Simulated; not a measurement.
# InSe: response to strain

InSe is deformed so: equal xx and yy strain of +1 %. What stress and forces result, by LAPW, PAW and all-electron datasets made for the crystal?

A COD entry behind a cell of this session may itself be a prediction, so a difference from it is no test against experiment.

Computed with an electronic-structure code (DFT PBEsol, scalar-relativistic, unless a step's input says otherwise).

## (1) The starting structure

The structure is trigonal, space group R3m (No. 160). The conventional cell has a = 4.000 Å, b = 4.000 Å, c = 24.950 Å, α = 90.00°, β = 90.00°, γ = 120.00°. In (site symmetry 3m) is surrounded by 3 Se at 2.64 Å and 1 In at 2.80 Å. Se (site symmetry 3m) has 3 In at 2.64 Å as nearest neighbours.

Structure file:

```xyz
4
Lattice="2.0000 1.1547 8.3167 -2.0000 1.1547 8.3167 0.0000 -2.3094 8.3167" Properties=species:S:1:pos:R:3 pbc="T T T"
In    0.0000    0.0000    0.0000
In    0.0000    0.0000    2.7994
Se    0.0000    0.0000   15.3567
Se    0.0000    0.0000   20.7085
```

Atoms are numbered in the order of the input: In1, In2, Se3, Se4.

## (2) The deformed structure

Space group R3m before, R3m after.

## (3) LAPW, all electrons

Contents of input.yaml:

```yaml
crystal:
  lattice:
    - [2.0199996468, 1.1662473399, 8.31667]
    - [-2.0199996468, 1.1662473399, 8.31667]
    - [0.0, -2.3324946797, 8.31667]
  atoms:
    - { symbol: In, position: [0.0, 0.0, 0.0] }
    - { symbol: In, position: [0.1122, 0.1122, 0.1122] }
    - { symbol: Se, position: [0.6155, 0.6155, 0.6155] }
    - { symbol: Se, position: [0.83, 0.83, 0.83] }
kpoints:
  mp_grid: { grid: [7, 7, 7] }
  band_path:
    path:
      - [0.0, 0.0, 0.0]
      - [-0.5, -0.5, -0.5]
      - [-0.5, -0.1797763178, -0.8202236822]
      - [-0.1797763178, 0.1797763178, -0.5]
      - [0.0, 0.0, -0.5]
      - [0.0, 0.0, 0.0]
      - [0.0, 0.3398881589, -0.3398881589]
      - [-0.3398881589, 0.0, -0.6601118411]
      - [-0.5, 0.0, -0.5]
    npoints: 5
scf:
  occupations: { method: fermi_dirac, width: 0.01 }
hamiltonian:
  xc: pbesol
  pseudopotentials: { kind: all_electron, lapw: { basis_error: 0.001 } }
output:
  forces: true
  stress: true
  eigenvalues: true
```

Run with:

```bash
$ dft run input.yaml --threads 1 --pin off --max-ram 6144MiB --backend cpu --events-out ev --progress --plain --runs-dir out
```

The program printed:

```text
LAPW: plane waves up to 8.363 Å⁻¹, error target 1.0e-3 eV per atom; small_component_spin mean_spin; Se in spheres of 1.276 Å, 24 of its electrons in bands, Dirac shells []; In in spheres of 1.383 Å, 21 of its electrons in bands, Dirac shells []
Engine: dft
Pseudopotentials: kind: all_electron
Pseudopotential: In, LAPW, valence charge 21, Koelling and Harmon's equation, gaussian nucleus
Pseudopotential: Se, LAPW, valence charge 24, Koelling and Harmon's equation, gaussian nucleus
Functional definition: PBEsol
  exchange = pbesol_x
  correlation = pbesol_c
Crystal: 4 atoms, lattice volume = 117.555 Å³
Basis set: ecut = 266.44798208069926 eV, 1181 PW (Γ), FFT grids on a1−a3, a2−a3, a3, exchange–correlation at level 2
Bands: 54, of which v1, the nominal top of the filled ones, is band 45 counted from 1 (44 counted from 0)
Symmetry: 6 space group operations
Space group: R3m (ITA 160), of the structure as read, at distance tolerance 4.9e-5 Å
k-points: 44 of 343 (time reversal used)
Non-local potential: In, projectors of the file, none
Non-local potential: Se, projectors of the file, none
Initial density: superposition of atomic densities (chi_scale 0.1, normalization cell, long waves 27 % of neutral atoms (reshape's long-wave potential 1.27 eV rms, cloud 2.62 Å wide))
Initial wavefunctions: plane waves of lowest kinetic energy (no species holds an atomic orbital)
Functional: x = pbesol(κ = 0.804, μ = 0.12345679012345678), c = pbesol(β = 0.046)
iter 1 solved again at ethr=1.62e-3 eV; its pass at ethr=1.00e-1 eV (dr2=1.46e0 eV) is discarded
SCF iter   1: F=—  HF=-452111.105267 eV  |F-HF|=—  |Δ(HF+E_count)|=         —  Δρ=2.42e-2  dr2=1.46e0  ethr=1.62e-3  ⟨swp⟩=2.0  Hψ=15007  notcnv=0
preconditioner: auto → Resta (q_TF=auto, 2.610 Å⁻¹)  ε∞=3.1  [insulator: Δε(μ)=0.744 eV  Ē_g=14.727 eV  σ=0.010 eV  W_gap=1.00  n_scr=36 (ndim 8)  ℏωp=21.1 eV  f_vac=0.150  D(μ)=0.00/eV (n_scr^D=0)  ε∞_Penn≈3.1]
SCF iter   2: F=—  HF=-452110.706238 eV  |F-HF|=—  |Δ(HF+E_count)|=   3.99e-1  Δρ=1.10e-2  dr2=2.18e-1  ethr=1.62e-3  ⟨swp⟩=3.0  Hψ=7386  notcnv=0
SCF iter   3: F=—  HF=-452110.670086 eV  |F-HF|=—  |Δ(HF+E_count)|=   3.62e-2  Δρ=6.42e-3  dr2=7.40e-2  ethr=2.42e-4  ⟨swp⟩=2.1  Hψ=7265  notcnv=0
iter 4 solved again at ethr=3.88e-6 eV; its pass at ethr=8.22e-5 eV (dr2=3.49e-3 eV) is discarded
SCF iter   4: F=—  HF=-452110.662853 eV  |F-HF|=—  |Δ(HF+E_count)|=         —  Δρ=1.14e-3  dr2=3.48e-3  ethr=3.88e-6  ⟨swp⟩=2.0  Hψ=12158  notcnv=0
the basis was enlarged: its passes take 473.2 KiB over the memory plan, 1 of 1 planned eigensolver slots
SCF iter   5: F=—  HF=-452110.661962 eV  |F-HF|=—  |Δ(HF+E_count)|=   8.91e-4  Δρ=3.62e-4  dr2=2.85e-4  ethr=3.87e-6  ⟨swp⟩=2.0  Hψ=7260  notcnv=0
SCF iter   6: F=—  HF=-452110.662053 eV  |F-HF|=—  |Δ(HF+E_count)|=   9.10e-5  Δρ=1.63e-4  dr2=4.68e-5  ethr=3.17e-7  ⟨swp⟩=3.0  Hψ=7085  notcnv=0
SCF iter   7: F=—  HF=-452110.662101 eV  |F-HF|=—  |Δ(HF+E_count)|=   4.80e-5  Δρ=6.76e-5  dr2=1.01e-5  ethr=5.20e-8  ⟨swp⟩=3.0  Hψ=7124  notcnv=0
SCF iter   8: F=—  HF=-452110.662112 eV  |F-HF|=—  |Δ(HF+E_count)|=   1.04e-5  Δρ=1.95e-5  dr2=8.52e-7  ethr=1.12e-8  ⟨swp⟩=3.0  Hψ=7174  notcnv=0
SCF iter   9: F=—  HF=-452110.662113 eV  |F-HF|=—  |Δ(HF+E_count)|=   1.45e-6  Δρ=6.90e-6  dr2=9.13e-8  ethr=9.47e-10  ⟨swp⟩=3.0  Hψ=7205  notcnv=0
SCF iter  10: F=-452110.662113 eV  HF=-452110.662113 eV  |F-HF|=3.13e-8  |Δ(HF+E_count)|=   4.25e-8  Δρ=3.55e-6  dr2=1.94e-8  ethr=1.01e-10  ⟨swp⟩=3.0  Hψ=7131  notcnv=0
SCF 1 converged in 10 iterations: F = -452110.662113 eV  dr2 = 1.94e-8
NSCF: frozen V_eff on 41 k-points
SCF converged after 10 iterations
Free energy (F): -452110.662113 eV
Harris-Foulkes:  -452110.662113 eV  (|F-HF|=3.13e-8)
Internal energy: -452110.662113 eV  (E = F + TS)
E sigma→0 (E₀):  -452110.662113 eV
Fermi energy:    8.972587 eV
--- Per-component energies (eV) ---
  E_band       = -4481.652576
  E_kinetic    = 471075.980943
  E_xc         = -13258.919340
  E_electrostatic = -909927.723716  (all electrons and nuclei)
  E_smearing   = -0.000000  (= −TS)
  E_closure    = 0.000000  (closes the sum)
  E_atoms      = -452095.124779  (free atoms, spherical and without spin; not in F)
  Σ components = -452110.662113   (vs F -452110.662113, Δ=0.00e0)
  Basis errors (estimates in eV, not in F): energy 4.6e-4 per atom: plane waves 4.2e-4 (2.4e-4 summed), levels above the bands 0.0e0, relativity 2.0e-8, radial functions 4.1e-5, core shells 1.9e-7; eigenvalues (radial functions only) 1.1e-6; not estimated: angular momenta, meshes, grids; target (lapw.basis_error) 1.0e-3; muffin-tin radii Se 1.276 Å, In 1.383 Å
--- Forces (eV/Å), atoms counted from 1 ---
  atom   1  In     0.00000000    -0.00000000    -0.00225649
  atom   2  In     0.00000000     0.00000000     0.00042921
  atom   3  Se    -0.00000000     0.00000000     0.12800825
  atom   4  Se     0.00000000    -0.00000000    -0.12618533
  max |Σ_I F_I| component: 4.37e-6 eV/Å
--- Stress (GPa, compression-positive) ---
       -0.790174       0.000000       0.000000
        0.000000      -0.790174       0.000000
        0.000000       0.000000      -0.675456
  P = ⅓ Tr σ = -0.7519 GPa (-7.519 kbar)
--- Band table (eV; the first three rows and the last of 44) ---
  k-point 0: bands = ["-198.5830", "-198.5813", "-138.2578", "-138.2578", "-138.2554", "-138.2554", "-138.2255", "-138.2252", "-106.4029", "-106.4013", "-64.9387", "-64.9387", "-64.9369", "-64.9369", "-64.9186", "-64.8956", "-38.6980", "-38.6980", "-38.6955", "-38.6955", "-38.6718", "-38.6718", "-38.6706", "-38.6706", "-38.6620", "-38.6612", "-5.9342", "-5.7446", "-5.7446", "-5.6590", "-5.6590", "-5.6496", "-5.6496", "-5.4786", "-5.4786", "-5.4616", "-4.7035", "-4.2446", "2.4737", "5.4071", "7.2375", "7.4574", "7.4574", "7.5912", "7.5912", "10.4533", "10.7430", "13.0479", "13.0479", "13.8831", "14.1586", "14.1586", "16.1412", "17.3559"]
  k-point 1: bands = ["-198.5830", "-198.5813", "-138.2578", "-138.2578", "-138.2554", "-138.2554", "-138.2255", "-138.2252", "-106.4029", "-106.4013", "-64.9387", "-64.9387", "-64.9369", "-64.9369", "-64.9186", "-64.8956", "-38.6980", "-38.6980", "-38.6955", "-38.6954", "-38.6718", "-38.6718", "-38.6706", "-38.6706", "-38.6619", "-38.6612", "-5.9365", "-5.8138", "-5.7422", "-5.7344", "-5.6551", "-5.6456", "-5.6394", "-5.5123", "-5.4802", "-5.4038", "-4.4878", "-4.0697", "2.6150", "4.9994", "6.2944", "7.1034", "7.2128", "7.3905", "7.7341", "10.7814", "11.4606", "12.3005", "13.2277", "13.4035", "14.3073", "14.5903", "15.7271", "17.0490"]
  k-point 2: bands = ["-198.5830", "-198.5813", "-138.2578", "-138.2578", "-138.2554", "-138.2554", "-138.2255", "-138.2252", "-106.4029", "-106.4013", "-64.9388", "-64.9387", "-64.9370", "-64.9369", "-64.9186", "-64.8956", "-38.6980", "-38.6979", "-38.6955", "-38.6953", "-38.6718", "-38.6718", "-38.6706", "-38.6705", "-38.6619", "-38.6612", "-5.9872", "-5.8745", "-5.8597", "-5.7410", "-5.6668", "-5.6157", "-5.6119", "-5.5300", "-5.4832", "-5.3522", "-4.0027", "-3.6718", "2.7862", "4.0761", "5.0995", "6.7734", "6.8280", "6.9629", "7.7447", "10.4701", "10.8045", "12.6201", "12.9786", "13.4440", "15.1256", "15.2411", "15.6510", "16.4938"]
  k-point 43: bands = ["-198.5830", "-198.5813", "-138.2578", "-138.2578", "-138.2554", "-138.2554", "-138.2255", "-138.2252", "-106.4029", "-106.4013", "-64.9387", "-64.9387", "-64.9369", "-64.9369", "-64.9186", "-64.8956", "-38.6980", "-38.6980", "-38.6955", "-38.6954", "-38.6718", "-38.6718", "-38.6706", "-38.6705", "-38.6619", "-38.6612", "-5.9355", "-5.8044", "-5.7464", "-5.7425", "-5.6551", "-5.6454", "-5.6394", "-5.5164", "-5.4800", "-5.4037", "-4.3676", "-4.2010", "2.8822", "4.5680", "6.3948", "6.6174", "7.1367", "7.4781", "8.6682", "10.1527", "11.4872", "12.3844", "13.1158", "13.5060", "14.7374", "14.8718", "16.0127", "16.9310"]
```

It took 2.8 min on 1 thread of Arm Neoverse V1, shared host; peak memory 0.58 GiB.

In short: pressure -0.75 GPa; gap 0.19 eV, direct at T; largest force 0.128 eV/Å.

## (4) PAW with frozen cores

Contents of input.yaml:

```yaml
crystal:
  lattice:
    - [2.0199996468, 1.1662473399, 8.31667]
    - [-2.0199996468, 1.1662473399, 8.31667]
    - [0.0, -2.3324946797, 8.31667]
  atoms:
    - { symbol: In, position: [0.0, 0.0, 0.0] }
    - { symbol: In, position: [0.1122, 0.1122, 0.1122] }
    - { symbol: Se, position: [0.6155, 0.6155, 0.6155] }
    - { symbol: Se, position: [0.83, 0.83, 0.83] }
kpoints:
  mp_grid: { grid: [7, 7, 7] }
scf:
  occupations: { method: fermi_dirac, width: 0.01 }
hamiltonian:
  xc: pbesol
  pseudopotentials: { kind: paw }
output:
  forces: true
  stress: true
  eigenvalues: true
  efg: { contact_densities: true }
```

Run with:

```bash
$ dft run input.yaml --threads 1 --pin off --max-ram 6144MiB --backend cpu --events-out ev --progress --plain --runs-dir out
```

The program printed:

```text
basis.fft_grid_basis auto: the FFT boxes are laid along the combinations [[1, 0, -1], [0, 1, -1], [0, 0, 1]] of the cell's own vectors, 4.040, 4.040 and 8.638 Å long. The dense box has 30×30×60 points. Along the cell's own vectors, as sized, it would have 60×60×60, 4.00 times as many. Of the 6 symmetry operations that the crystal satisfies within crystal.symmetry.tolerance (time reversal apart; of a slab, those that keep its plane) the dense box along the cell's own vectors carries 6, and the one as laid loses 4 of those. basis.fft_grid_basis: typed keeps the cell's own vectors: state it where this run's energies or levels are differenced outside the engine with another run's, or held beside a run that keeps those vectors.
In: output.efg is read without spin–orbit coupling, which moves field gradients at and beside such atoms by some per cent and up to a factor of two; PAW files take it under magnetization.noncollinear and magnetization.spin_orbit
[... 1 set-up line as earlier in the session ...]
Pseudopotentials: kind: paw
Pseudopotential: In, paw, valence charge 13, recommended cutoff 420 eV (normal)
Pseudopotential: Se, paw, valence charge 16, recommended cutoff 420 eV (normal)
[... 3 set-up lines as earlier in the session ...]
Crystal: 4 atoms, lattice volume = 117.555 Å³
Basis set: ecut = 420 eV, 2295 PW (Γ), FFT grids on a1−a3, a2−a3, a3, exchange–correlation on 60×60×120 points (8 copies of the dense FFT grid, shifted against one another)
Bands: 35, of which v1, the nominal top of the filled ones, is band 29 counted from 1 (28 counted from 0)
[... 2 set-up lines as earlier in the session ...]
k-points: 44 of 343 (time reversal used)
Non-local potential: In, projectors of the file, l = 0: 2, l = 1: 2, l = 2: 2, l = 3: 2
Non-local potential: Se, projectors of the file, l = 0: 2, l = 1: 2, l = 2: 3, l = 3: 1
PAW form: soft (Blöchl's): semilocal exchange-correlation on the pseudo side does not see the compensation charge
PAW frozen core: In, regenerated for the run's functional, and the local potential with it (the file was generated under x = pbe(κ = 0.804, μ = 0.2195149727645171), c = pbe(β = 0.06672455060314922))
PAW frozen core: Se, regenerated for the run's functional, and the local potential with it (the file was generated under x = pbe(κ = 0.804, μ = 0.2195149727645171), c = pbe(β = 0.06672455060314922))
PAW one-centre angular grid: In, 590 points (default); XC on 64 Gauss nodes
PAW one-centre angular grid: Se, 590 points (default); XC on 64 Gauss nodes
Initial density: superposition of atomic densities (neutral atoms: chi_scale 0, normalization atom), corrected by the library's trained network
Initial wavefunctions: pseudopotential atomic-orbital guess
[... 1 set-up line as earlier in the session ...]
SCF iter   1: F=—  HF=-21901.163982 eV  |F-HF|=—  |Δ(HF+E_count)|=         —  Δρ=3.98e-3  dr2=4.22e-2  ethr=1.77e-3  ⟨swp⟩=7.0  Hψ=6459  notcnv=0
preconditioner: auto → Resta (q_TF=auto, 2.425 Å⁻¹)  ε∞=3.3  [insulator: Δε(μ)=0.588 eV  Ē_g=13.798 eV  σ=0.010 eV  W_gap=1.00  n_scr=30 (ndim 8)  ℏωp=21.1 eV  f_vac=0.085  D(μ)=0.00/eV (n_scr^D=0)  ε∞_Penn≈3.3]
SCF iter   2: F=—  HF=-21901.152254 eV  |F-HF|=—  |Δ(HF+E_count)|=   1.17e-2  Δρ=1.62e-3  dr2=3.11e-3  ethr=7.27e-5  ⟨swp⟩=3.4  Hψ=2828  notcnv=0  defer=50
SCF iter   3: F=—  HF=-21901.151721 eV  |F-HF|=—  |Δ(HF+E_count)|=   5.33e-4  Δρ=6.75e-4  dr2=6.81e-4  ethr=5.37e-6  ⟨swp⟩=2.0  Hψ=2540  notcnv=0  defer=6
automatic band count: iteration 3 solves 34 bands in place of 35: the levels show a gap, and the empty bands left out lie too high to hold charge; the band table lists the bands solved (type scf.n_extra_bands for more)
SCF iter   4: F=—  HF=-21901.151782 eV  |F-HF|=—  |Δ(HF+E_count)|=   6.11e-5  Δρ=2.08e-4  dr2=6.25e-5  ethr=1.17e-6  ⟨swp⟩=2.0  Hψ=1995  notcnv=0  defer=6
SCF iter   5: F=—  HF=-21901.151825 eV  |F-HF|=—  |Δ(HF+E_count)|=   4.28e-5  Δρ=3.61e-5  dr2=2.01e-6  ethr=1.08e-7  ⟨swp⟩=2.0  Hψ=1886  notcnv=0  defer=6
SCF iter   6: F=—  HF=-21901.151828 eV  |F-HF|=—  |Δ(HF+E_count)|=   2.97e-6  Δρ=8.00e-6  dr2=1.04e-7  ethr=3.47e-9  ⟨swp⟩=2.0  Hψ=1891  notcnv=0  defer=6
SCF iter   7: F=-21901.151828 eV  HF=-21901.151828 eV  |F-HF|=1.76e-8  |Δ(HF+E_count)|=   1.52e-7  Δρ=3.58e-6  dr2=2.31e-8  ethr=1.72e-10  ⟨swp⟩=5.1  Hψ=5686  notcnv=0
SCF 1 converged in 7 iterations: F = -21901.151828 eV  dr2 = 2.31e-8
SCF converged after 7 iterations
Free energy (F): -21901.151828 eV
Harris-Foulkes:  -21901.151828 eV  (|F-HF|=1.76e-8)
Internal energy: -21901.151828 eV  (E = F + TS)
E sigma→0 (E₀):  -21901.151828 eV
Fermi energy:    7.259333 eV
--- Per-component energies (eV) ---
  E_band       = -923.262578
  E_kinetic    = 722.225079
  E_local      = -7897.845087  (includes V_loc(G=0)·N_el)
  E_nonlocal   = -448.389811
  E_hartree    = 3632.897381
  E_xc         = -632.526479
  E_vxc        = -394.500488  (∫ρ·V_xc dr)
  E_paw        = -11904.095461  (= ΣΔE_a)
  E_vpaw       = -170.547431  (= ΣTr[D̂ρ^β])
  E_aug_tail   = -0.001165  (compensation charges beyond the density's cutoff)
  E_ewald      = -5375.904992
  E_core_change = 2.488706  (= ΣΔE_core)
  E_smearing   = -0.000000  (= −TS)
  E_closure    = -0.000000  (closes the sum)
  Σ components = -21901.151828   (vs F -21901.151828, Δ=0.00e0)
--- Forces (eV/Å), atoms counted from 1 ---
  atom   1  In     0.00000000    -0.00000000    -0.00295881
  atom   2  In     0.00000000     0.00000000     0.00113055
  atom   3  Se     0.00000000     0.00000000     0.12899903
  atom   4  Se     0.00000000    -0.00000000    -0.12713248
  max |Σ_I F_I| component: 3.83e-5 eV/Å
--- Stress (GPa, compression-positive) ---
       -0.802478      -0.000000       0.000000
        0.000000      -0.802478       0.000000
        0.000000       0.000000      -0.683554
  P = ⅓ Tr σ = -0.7628 GPa (-7.628 kbar)
--- PAW observables at the nuclei: V_zz in 10²¹ V/m², potentials from the cell's mean, atoms counted from 1 ---
  atom   1  In V_zz =   -10.463879   η = 0.0000   by run symmetry: allowed
            electrostatic potential = -7935.646951 V   contact ρ = 1131366.737317 e/Å³
  atom   2  In V_zz =   -10.479884   η = 0.0000   by run symmetry: allowed
            electrostatic potential = -7935.646685 V   contact ρ = 1131366.754349 e/Å³
  atom   3  Se V_zz =    -6.437048   η = 0.0000   by run symmetry: allowed
            electrostatic potential = -4709.604820 V   contact ρ = 262404.368518 e/Å³
  atom   4  Se V_zz =    -6.868557   η = 0.0000   by run symmetry: allowed
            electrostatic potential = -4709.604595 V   contact ρ = 262404.162275 e/Å³
--- Band table (eV; the first three rows and the last of 44) ---
  k-point 0: bands = ["-40.4260", "-40.4260", "-40.4227", "-40.4227", "-40.3979", "-40.3979", "-40.3961", "-40.3961", "-40.3875", "-40.3862", "-7.6454", "-7.4576", "-7.4576", "-7.3740", "-7.3740", "-7.3640", "-7.3640", "-7.1909", "-7.1909", "-7.1730", "-6.4172", "-5.9583", "0.7614", "3.6958", "5.5234", "5.7436", "5.7436", "5.8773", "5.8773", "8.7375", "9.0295", "11.3338", "11.3338", "12.1714"]
  k-point 1: bands = ["-40.4260", "-40.4259", "-40.4227", "-40.4227", "-40.3979", "-40.3979", "-40.3961", "-40.3961", "-40.3874", "-40.3861", "-7.6480", "-7.5267", "-7.4550", "-7.4489", "-7.3693", "-7.3606", "-7.3540", "-7.2252", "-7.1925", "-7.1151", "-6.2014", "-5.7834", "0.9026", "3.2873", "4.5800", "5.3900", "5.4989", "5.6765", "6.0209", "9.0662", "9.7468", "10.5867", "11.5137", "11.6899"]
  k-point 2: bands = ["-40.4259", "-40.4258", "-40.4227", "-40.4226", "-40.3979", "-40.3979", "-40.3961", "-40.3961", "-40.3874", "-40.3861", "-7.7003", "-7.5859", "-7.5739", "-7.4534", "-7.3809", "-7.3305", "-7.3268", "-7.2433", "-7.1957", "-7.0634", "-5.7162", "-5.3855", "1.0735", "2.3629", "3.3856", "5.0595", "5.1155", "5.2488", "6.0318", "8.7562", "9.0903", "10.9065", "11.2650", "11.7301"]
  k-point 43: bands = ["-40.4260", "-40.4259", "-40.4227", "-40.4227", "-40.3979", "-40.3979", "-40.3961", "-40.3961", "-40.3874", "-40.3861", "-7.6469", "-7.5173", "-7.4608", "-7.4553", "-7.3693", "-7.3604", "-7.3540", "-7.2294", "-7.1924", "-7.1150", "-6.0810", "-5.9149", "1.1698", "2.8560", "4.6805", "4.9035", "5.4228", "5.7641", "6.9561", "8.4375", "9.7730", "10.6705", "11.4019", "11.7923"]
```

It took 19 s on 1 thread of Arm Neoverse V1, shared host; peak memory 0.47 GiB.

Read from it: pressure -0.76 GPa; gap on the k mesh 0.60 eV (an odd mesh misses the zone boundary); largest force 0.129 eV/Å; Vzz In1 -10.46 (η = 0.00), In2 -10.48 (η = 0.00), Se3 -6.44 (η = 0.00), Se4 -6.87 (η = 0.00) (10²¹ V/m²).

(Continued in part 2 of 2.)
